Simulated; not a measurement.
# BeBH₃ (singlet): correlated methods under varied settings at distance Be2–H5 = 1.892 Å, part 2 of 2

Gaussian basis; the settings change from run to run. The steps go on from the part before.

## (7) CASSCF(4,4)/6-31G

Contents of in.yaml:

```yaml
crystal:
  periodic: [false, false, false]
  atoms:
    - {symbol: B, position_ang: [0.000000, 0.000000, 0.846593]}
    - {symbol: Be, position_ang: [0.000000, 0.000000, -1.026568]}
    - {symbol: H, position_ang: [0.000000, 1.003181, 1.508449]}
    - {symbol: H, position_ang: [0.000000, -1.003180, 1.508449]}
    - {symbol: H, position_ang: [0.000000, 0.000000, -2.918568]}
basis:
  gaussian: {orbitals: 6-31G}
correlation: {active_space: {window: {electrons: 4, orbitals: 4}, states: [{multiplicity: 1, weights: [1, 1]}]}}
accuracy: high
```

On the command line:

```
$ dft run in.yaml --threads 1 --pin off --events-out ev --progress --plain --max-ram 2393MiB
```

Standard output:

```text
Functional definition: HF
  name "HF"
  cite "Fock, Z. Phys. 61, 126 (1930) doi:10.1007/BF01340294"
  parent pbe
  exchange = exact_x
  correlation = 0
591 factors; integrals over basis functions are off by at most 3.8e-9 eV
mean field evaluation 1: about -1112.9872 eV, gradient 1.2e1 eV
mean field evaluation 2: about -1112.9809 eV, gradient 1.2e1 eV
mean field evaluation 4: about -1113.9895 eV, gradient 7.5e-1 eV
mean field evaluation 8: about -1113.9938 eV, gradient 2.3e-4 eV
mean field -1113.99375396 eV, -40.9385153659 hartree, gradient 1.4e-8 eV, S^2 0.000000; 0 other end points of the search recorded, 0 dependent functions left out
reference -1113.99375396 eV, -40.9385153659 hartree; 6, 6 occupied and 18, 18 virtual orbitals, 591 factors
state -1114.65162958 eV, -40.9626918489 hartree
state -1111.03282128 eV, -40.8297030969 hartree
2 active orbitals were swapped for others, from the solution at -1112.44982247 eV, -40.8817769301 hartree to that at -1112.84222543 eV, -40.8961974729 hartree; typed "places" are swapped only where nearly empty or full, and so, without "given_window_search", are "orbital_numbers", "shells" and a window whose orbitals a file names under [Active]
Total energy: -1112.84222543 eV, -40.8961974729 hartree
```

It took 0.36 s on 1 thread of AMD EPYC 9B14, shared host.

From the report: 36 determinants; active occupations (of the averaged states) 1.94, 1.46, 0.51, 0.09.

## (8) CCSD on RHF/aug-cc-pVDZ

in.yaml, as its differences from that of step 7:

```diff
@@ -9,4 +9,4 @@
 basis:
-  gaussian: {orbitals: 6-31G}
-correlation: {active_space: {window: {electrons: 4, orbitals: 4}, states: [{multiplicity: 1, weights: [1, 1]}]}}
-accuracy: high
+  gaussian: {orbitals: aug-cc-pVDZ}
+magnetization: {spin_polarized: false}
+correlation: {method: ccsd, electrons: all}
```

The command is unchanged.

Standard output:

```text
Functional definition: HF
  name "HF"
  cite "Fock, Z. Phys. 61, 126 (1930) doi:10.1007/BF01340294"
  parent pbe
  exchange = exact_x
  correlation = 0
689 factors; integrals over basis functions are off by at most 6.4e-4 eV
mean field evaluation 1: about -1113.5044 eV, gradient 1.2e1 eV
mean field evaluation 2: about -1113.5161 eV, gradient 1.2e1 eV
mean field evaluation 4: about -1114.4935 eV, gradient 4.7e-1 eV
mean field evaluation 8: about -1114.4953 eV, gradient 1.1e-4 eV
mean field evaluation 16: about -1105.5075 eV, gradient 6.9e0 eV
mean field evaluation 32: about -1106.1108 eV, gradient 1.8e-2 eV
mean field -1114.49534337 eV, -40.9569484367 hartree, gradient 8.4e-7 eV, S^2 0.000000; 1 other end points of the search recorded, 0 dependent functions left out
reference -1114.49534337 eV, -40.9569484367 hartree; 6, 6 occupied and 67, 67 virtual orbitals, 689 factors
second order -3.56930870 eV of doubles, -0.00000000 eV of singles
cycle   1  -4.25035339 eV  change   -6.8e-1 eV  update   6.6e-2
cycle   2  -4.52983813 eV  change   -2.8e-1 eV  update   2.6e-2
cycle   3  -4.54031699 eV  change   -1.0e-2 eV  update   7.2e-3
cycle   4  -4.54065955 eV  change   -3.4e-4 eV  update   2.5e-3
cycle   5  -4.54075295 eV  change   -9.3e-5 eV  update   8.7e-4
cycle   6  -4.54064831 eV  change    1.0e-4 eV  update   2.8e-4
cycle   7  -4.54065578 eV  change   -7.5e-6 eV  update   1.1e-4
cycle   8  -4.54069073 eV  change   -3.5e-5 eV  update   4.2e-5
cycle   9  -4.54068754 eV  change    3.2e-6 eV  update   1.6e-5
cycle  10  -4.54068324 eV  change    4.3e-6 eV  update   4.8e-6
Total energy: -1119.03602661 eV, -41.1238154680 hartree
```

Run time: 0.9 s. Hardware: 1 thread of AMD EPYC 9B14, shared host.

From the report: correlation -4.5407 eV; T1 0.009; largest double amplitude 0.06.

## (9) MRCISD+Q(relaxed)(4,2)/6-31G

in.yaml, as its differences from that of step 8:

```diff
@@ -9,4 +9,4 @@
 basis:
-  gaussian: {orbitals: aug-cc-pVDZ}
-magnetization: {spin_polarized: false}
-correlation: {method: ccsd, electrons: all}
+  gaussian: {orbitals: 6-31G}
+hamiltonian: {pseudopotentials: {relativity: scalar}}
+correlation: {method: fic_mrcisd_q_relaxed, electrons: outside_noble_gas, active_space: {window: {electrons: 4, orbitals: 2}}}
```

Same command.

Standard output:

```text
Functional definition: HF
  name "HF"
  cite "Fock, Z. Phys. 61, 126 (1930) doi:10.1007/BF01340294"
  parent pbe
  exchange = exact_x
  correlation = 0
347 factors; integrals over basis functions are off by at most 2.5e-4 eV
mean field evaluation 1: about -1113.2296 eV, gradient 1.2e1 eV
mean field evaluation 2: about -1113.2233 eV, gradient 1.2e1 eV
mean field evaluation 4: about -1114.2314 eV, gradient 7.5e-1 eV
mean field evaluation 8: about -1114.2357 eV, gradient 2.3e-4 eV
mean field -1114.23570952 eV, -40.9474070689 hartree, gradient 1.7e-6 eV, S^2 0.000000; 0 other end points of the search recorded, 0 dependent functions left out
reference -1114.23570952 eV, -40.9474070689 hartree; 6, 6 occupied and 18, 18 virtual orbitals, 347 factors
state -1114.23570952 eV, -40.9474070689 hartree
contracted CI cycle   1: correlation 0.00000000 eV, 0.0000000000 hartree, residual 1.10e1 eV
contracted CI cycle   2: correlation -2.52428623 eV, -0.0927658078 hartree, residual 2.10e0 eV
contracted CI cycle   3: correlation -2.66792096 eV, -0.0980442867 hartree, residual 7.27e-1 eV
contracted CI cycle   4: correlation -2.68244224 eV, -0.0985779341 hartree, residual 2.49e-1 eV
contracted CI cycle   5: correlation -2.68405742 eV, -0.0986372909 hartree, residual 8.60e-2 eV
contracted CI cycle   6: correlation -2.68425383 eV, -0.0986445087 hartree, residual 3.29e-2 eV
contracted CI cycle   7: correlation -2.68428689 eV, -0.0986457238 hartree, residual 1.40e-2 eV
contracted CI cycle   8: correlation -2.68429235 eV, -0.0986459245 hartree, residual 5.97e-3 eV
contracted CI cycle   9: correlation -2.68429332 eV, -0.0986459601 hartree, residual 2.39e-3 eV
contracted CI cycle  10: correlation -2.68429347 eV, -0.0986459656 hartree, residual 9.84e-4 eV
state -1114.23570952 eV, -40.9474070689 hartree; corrected -1117.12952415 eV, -41.0537527948 hartree
WARN: 2 active orbitals are nearly empty or full. The corrections depend on them more than the energy does, and are more stable in an active space without them
Total energy: -1117.12952415 eV, -41.0537527948 hartree
Relativity: scalar
```

Wall time 0.33 s (1 thread of AMD EPYC 9B14, shared host).

From the report: 1 determinant; active occupations 2.00, 2.00. The report marks this result as in doubt.

## (10) CCSD on RHF/6-31++G**

in.yaml, as its differences from that of step 9:

```diff
@@ -9,4 +9,5 @@
 basis:
-  gaussian: {orbitals: 6-31G}
-hamiltonian: {pseudopotentials: {relativity: scalar}}
-correlation: {method: fic_mrcisd_q_relaxed, electrons: outside_noble_gas, active_space: {window: {electrons: 4, orbitals: 2}}}
+  gaussian: {orbitals: "6-31++G**"}
+magnetization: {spin_polarized: false}
+correlation: {method: ccsd, electrons: valence, diis_vectors: 2}
+scf: {lower_state_search: off}
```

Launched as before.

Standard output:

```text
Functional definition: HF
  name "HF"
  cite "Fock, Z. Phys. 61, 126 (1930) doi:10.1007/BF01340294"
  parent pbe
  exchange = exact_x
  correlation = 0
these checks for a lower state are left out or cut short: stability, starts, cluster_reference, orbital_swaps, neighbouring_geometries, increment
496 factors; integrals over basis functions are off by at most 1.4e-3 eV
mean field evaluation 1: about -1113.4781 eV, gradient 1.3e1 eV
mean field evaluation 2: about -1113.4780 eV, gradient 1.3e1 eV
mean field evaluation 4: about -1114.4658 eV, gradient 5.1e-1 eV
mean field evaluation 8: about -1114.4678 eV, gradient 2.5e-4 eV
mean field -1114.46781913 eV, -40.9559369395 hartree, gradient 1.5e-6 eV, S^2 0.000000; 0 other end points of the search recorded, 0 dependent functions left out
1 core orbitals not correlated: weight in the atoms' cores, before any rotation towards them, 1.000 or more for the frozen orbitals, at most 0.000 for the correlated occupied ones
reference -1114.46781913 eV, -40.9559369395 hartree; 5, 5 occupied and 50, 50 virtual orbitals, 496 factors
second order -3.41363194 eV of doubles, -0.00000000 eV of singles
cycle   1  -4.00389335 eV  change   -5.9e-1 eV  update   6.3e-2
cycle   2  -4.26341762 eV  change   -2.6e-1 eV  update   2.7e-2
cycle   3  -4.27439866 eV  change   -1.1e-2 eV  update   7.3e-3
cycle   4  -4.27505221 eV  change   -6.5e-4 eV  update   2.3e-3
cycle   5  -4.27514270 eV  change   -9.0e-5 eV  update   9.5e-4
cycle   6  -4.27463346 eV  change    5.1e-4 eV  update   4.1e-4
cycle   7  -4.27426774 eV  change    3.7e-4 eV  update   1.8e-4
cycle   8  -4.27408519 eV  change    1.8e-4 eV  update   8.4e-5
cycle   9  -4.27402305 eV  change    6.2e-5 eV  update   3.9e-5
cycle  10  -4.27399650 eV  change    2.7e-5 eV  update   2.0e-5
cycle  11  -4.27398829 eV  change    8.2e-6 eV  update   1.0e-5
Total energy: -1118.74180741 eV, -41.1130031120 hartree
Checks for a lower state left out: stability, starts, cluster_reference, orbital_swaps, neighbouring_geometries, increment
```

Run time: 0.36 s. Hardware: 1 thread of AMD EPYC 9B14, shared host.

From the report: correlation -4.2740 eV; T1 0.011; largest double amplitude 0.05.

## (11) All runs side by side

Where basis and cores are those of an earlier FCI/6-31G run (-1116.8947 eV), and the records show the same count of frozen orbitals and kind of state, the miss against it is given; a blank cell means that this couldn't be shown. † marks a result that the program doubts.

```tsv
level	correlated	functions	energy (eV)	from FCI (meV)	time
MP2 on RHF/6-31G	valence	24	-1116.0893		0.12 s
MP2 on RHF/STO-3G	outside noble gas	13	-1101.0857		0.06 s
BCCD(T) on RHF/6-31G	outside noble gas	24	-1116.8736	21.1	0.33 s
HF/def2-mTZVP (beside a point charge)		39	-1115.1730		0.24 s
CCSD(T)/6-31G (on PBE0 orbitals)	outside noble gas	24	-1116.8482	46.4	1.7 s
CASSCF(4,4)/6-31G (mean of several states)		24	-1112.8422		0.36 s
CCSD on RHF/aug-cc-pVDZ	all	73	-1119.0360		0.9 s
MRCISD+Q(relaxed)(4,2)/6-31G (relativity set) †	outside noble gas	24	-1117.1295		0.33 s
CCSD on RHF/6-31++G**	valence	56	-1118.7418		0.36 s
```

## (12) Results

What follows sums up all 2 parts.

| quantity | value |
| --- | --- |
| runs | 9 |
| quickest | MP2 on RHF/STO-3G, 0.06 s |
| slowest | CCSD(T)/6-31G (on PBE0 orbitals), 1.7 s |

**Reading.** Total energies in different bases, with other cores or another treatment of relativity can't be set against each other. CCSD(T)/6-31G (on PBE0 orbitals) took 28 times as long as MP2 on RHF/STO-3G; the jobs differ in more than the method. Among the correlated runs with a miss given, it spans +21 to +46 meV. Cores frozen from Kohn-Sham orbitals shift the total energy.
